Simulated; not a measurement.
**CuBiSeO (P4/nmm): cell relaxations under several functionals in Python**

Aim: cell relaxations under several functionals, for CuBiSeO (P4/nmm), run from a script.

Computed with an electronic-structure code, driven from Python. The levels of theory stand in the script.

## 1. Starting point

It takes space group P4/nmm (No. 129, tetragonal). Conventional cell: a = 3.950 Å, b = 3.950 Å, c = 9.068 Å, α = 90.00°, β = 90.00°, γ = 90.00°. Cu (site symmetry -4m2) has 4 Se at 2.52 Å and 4 Cu at 2.79 Å as nearest neighbours. Bi (site symmetry 4mm) has 4 O at 2.35 Å as nearest neighbours. Se (site symmetry 4mm) has 4 Cu at 2.52 Å as nearest neighbours. Around O (site symmetry -4m2) lie 4 Bi at 2.35 Å.

No structure file is read: the coordinates are typed or built in the script.

## 2. The code

lattice_cubiseo.py

```python
"""Relaxed cell of CuBiSeO under several functionals."""

from dataclasses import dataclass

import dft as az
from ase import Atoms
import numpy as np


@dataclass(frozen=True)
class Options:
    mesh: tuple[int, ...] = (5, 5, 2)
    cutoff: int = 510
    occupations: str = "Fermi-Dirac"
    fmax: float = 0.01


opts = Options()

def edges_and_angles(cell):
    cell = np.asarray(cell)
    a, b, c = np.linalg.norm(cell, axis=1)
    cosines = cell[1] @ cell[2] / (b * c), cell[0] @ cell[2] / (a * c), cell[0] @ cell[1] / (a * b)
    return (a, b, c, *np.degrees(np.arccos(cosines)))


def main() -> None:
    atoms = Atoms(
        ["Cu", "Cu", "Bi", "Bi", "Se", "Se", "O", "O"],
        scaled_positions=[
            (0.0, 0.0, 0.5),
            (0.5, 0.5, 0.5),
            (0.0, 0.5, 0.860179),
            (0.5, 0.0, 0.139821),
            (0.5, 0.0, 0.672824),
            (0.0, 0.5, 0.327176),
            (0.5, 0.5, 0.0),
            (0.0, 0.0, 0.0),
        ],
        cell=[
            (3.949713, 0.0, 0.0),
            (0.0, 3.949713, 0.0),
            (0.0, 0.0, 9.067505),
        ],
        pbc=True,
    )
    crystal = az.Crystal.from_ase(atoms)

    job = (
        crystal.calculation()
        .kpoints(*opts.mesh)
        .basis(opts.cutoff)
        .occupations(opts.occupations)
        .relax(cell=True, force_tolerance=opts.fmax, max_steps=60)
    )

    levels = [("lda", "none"), ("pbesol", "d3bj"), ("pbesol", "none")]
    print("level            a       b       c    alpha   beta  gamma  V/atom  steps")
    for name, dispersion in levels:
        seen = []
        run = job.functional(name, dispersion=dispersion).session().plan()
        result = run.execute(on_event=lambda e: seen.append(e) if e["event"] == "relax_step" else None)
        cell = result.lattice.cell_ang
        label = name if dispersion == "none" else f"{name}+{dispersion}"
        print("{:13s} {:7.4f} {:7.4f} {:7.4f} {:6.2f} {:6.2f} {:6.2f}".format(label, *edges_and_angles(cell)), f"{abs(np.linalg.det(cell)) / len(result.lattice.sites):7.3f} {len(seen):5d}")


if __name__ == "__main__":
    main()
```

## 3. The input behind the calls

The engine receives this input (first run):

```yaml
crystal:
  lattice:
    - [3.949713, 0.0, 0.0]
    - [0.0, 3.949713, 0.0]
    - [0.0, 0.0, 9.067505]
  atoms:
    - { symbol: Cu, position: [0.0, 0.0, 0.5] }
    - { symbol: Cu, position: [0.5, 0.5, 0.5] }
    - { symbol: Bi, position: [0.0, 0.5, 0.860179] }
    - { symbol: Bi, position: [0.5, 0.0, 0.139821] }
    - { symbol: Se, position: [0.5, 0.0, 0.672824] }
    - { symbol: Se, position: [0.0, 0.5, 0.327176] }
    - { symbol: O, position: [0.5, 0.5, 0.0] }
    - { symbol: O, position: [0.0, 0.0, 0.0] }
basis:
  ecutwfc: 510.0
kpoints:
  mp_grid:
    grid: [5, 5, 2]
hamiltonian:
  xc: lda
  dispersion: none
scf:
  occupations:
    method: fermi_dirac
relax:
  f_tol: 0.01
  max_steps: 60
  cell: {}
```

## 4. Running it

On the command line:

```console
> python lattice_cubiseo.py
```

Log:

```text
level            a       b       c    alpha   beta  gamma  V/atom  steps
lda            3.8631  3.8631  8.7859  90.00  90.00  90.00  16.390     7
pbesol+d3bj    3.8641  3.8641  8.6742  90.00  90.00  90.00  16.190     7
pbesol         3.9011  3.9011  8.8668  90.00  90.00  90.00  16.867     8
```

It took 3.4 min on 1 thread of Arm Neoverse V1, shared host; peak memory 0.63 GiB.

## 5. Inputs of later runs

The engine's inputs for the other runs:

Run 2, against run 1:

```diff
@@ -21,2 +21,2 @@
-  xc: lda
-  dispersion: none
+  xc: pbesol
+  dispersion: d3bj
```

Run 3, against run 1:

```diff
@@ -21 +21 @@
-  xc: lda
+  xc: pbesol
```

## 6. What each run gave

From the records of these 3 runs:

```tsv
run	functional	dispersion	energy (eV/atom)	final volume (Å³/atom)	pressure (GPa)	SCF cycles in all	CPU time (s)
1	lda	none	-6145.0751	16.39	0.00	51	62
2	pbesol	d3bj	-6204.3769	16.19	0.02	50	65
3	pbesol	none	-6204.0062	16.87	0.00	62	78
```

Energies are free energies F = E - TS of the smeared occupations. Totals hang on method, basis and potentials, so only like runs compare.

## 7. How the relaxation of run 1 went

The steps of the relaxation:

```csv
step,E - E(step 1) (eV/cell),largest force component (eV/Å),pressure (GPa),volume (Å³)
1,0.0000,0.4898,-7.11,141.46
2,-0.1136,0.6764,3.96,125.51
3,-0.2291,0.0774,-0.73,132.39
4,-0.2333,0.0613,-0.25,131.49
5,-0.2344,0.0512,0.21,131.06
6,-0.2348,0.0037,0.00,131.12
7,-0.2342,0.0036,0.00,131.12
```

Step 1 is the start. Step 7 repeats the geometry before it on a plane-wave basis chosen anew for that cell, so its energy need not be comparable with the rows above.

|  | before | after | change |
| --- | --- | --- | --- |
| a (Å) | 3.950 | 3.863 | -2.2 % |
| b (Å) | 3.950 | 3.863 | -2.2 % |
| c (Å) | 9.068 | 8.786 | -3.1 % |
| volume (Å³/atom) | 17.68 | 16.39 | -7.3 % |
| shortest distance (Å) | 2.347 | 2.302 | -1.9 % |
| space group (0.01 Å) | P4/nmm | P4/nmm | same |

Forces and stress were held to the start's 16 operations: a distortion of lower symmetry was not tested.

## 8. Path of the relaxation of run 3

Relaxation path:

```csv
step,E - E(step 1) (eV/cell),largest force component (eV/Å),pressure (GPa),volume (Å³)
1,0.0000,0.2421,-4.17,141.46
2,0.0577,0.6340,3.95,128.21
3,-0.0774,0.1811,-0.94,136.07
4,-0.0832,0.0678,0.01,134.86
5,-0.0839,0.0419,0.05,134.99
6,-0.0840,0.0111,-0.01,134.92
7,-0.0840,0.0001,0.00,134.94
8,-0.0834,0.0001,0.00,134.94
```

Step 1 is the start. Step 8 repeats the geometry before it on a plane-wave basis chosen anew for that cell, so its energy need not be comparable with the rows above. Step 2 was tried and not accepted.

|  | before | after | change |
| --- | --- | --- | --- |
| a (Å) | 3.950 | 3.901 | -1.2 % |
| b (Å) | 3.950 | 3.901 | -1.2 % |
| c (Å) | 9.068 | 8.867 | -2.2 % |
| volume (Å³/atom) | 17.68 | 16.87 | -4.6 % |
| shortest distance (Å) | 2.347 | 2.322 | -1.1 % |
| space group (0.01 Å) | P4/nmm | P4/nmm | same |

Forces and stress were held to the start's 16 operations: a distortion of lower symmetry was not tested.

## 9. Summary of results

| quantity | value |
| --- | --- |
| runs compared | 3 |
| relaxed volume | 16.19 (pbesol d3bj) to 16.87 Å³/atom (pbesol) |

**Reading.** From smallest to largest: PBEsol+D3BJ (16.19 Å³ an atom, -8.4 % against the start), LDA (16.39 Å³ an atom, -7.3 % against the start) and PBEsol (16.87 Å³ an atom, -4.6 % against the start). The spread is 4.2 % in volume. In run 1, the volume shrank by 7.3 % over 5 moves, and the space group stayed P4/nmm. In run 3, the volume shrank by 4.6 % over 5 moves, and the space group stayed P4/nmm. Reading the output:
- The run is spin-unpolarised.
- Without a Hubbard U or exact exchange, semilocal functionals often make such 3d compounds metallic or too weakly gapped.
- Spin-orbit coupling, which matters for elements this heavy, is left out.
- This cell is a computed structure, which may not be the phase found in nature.
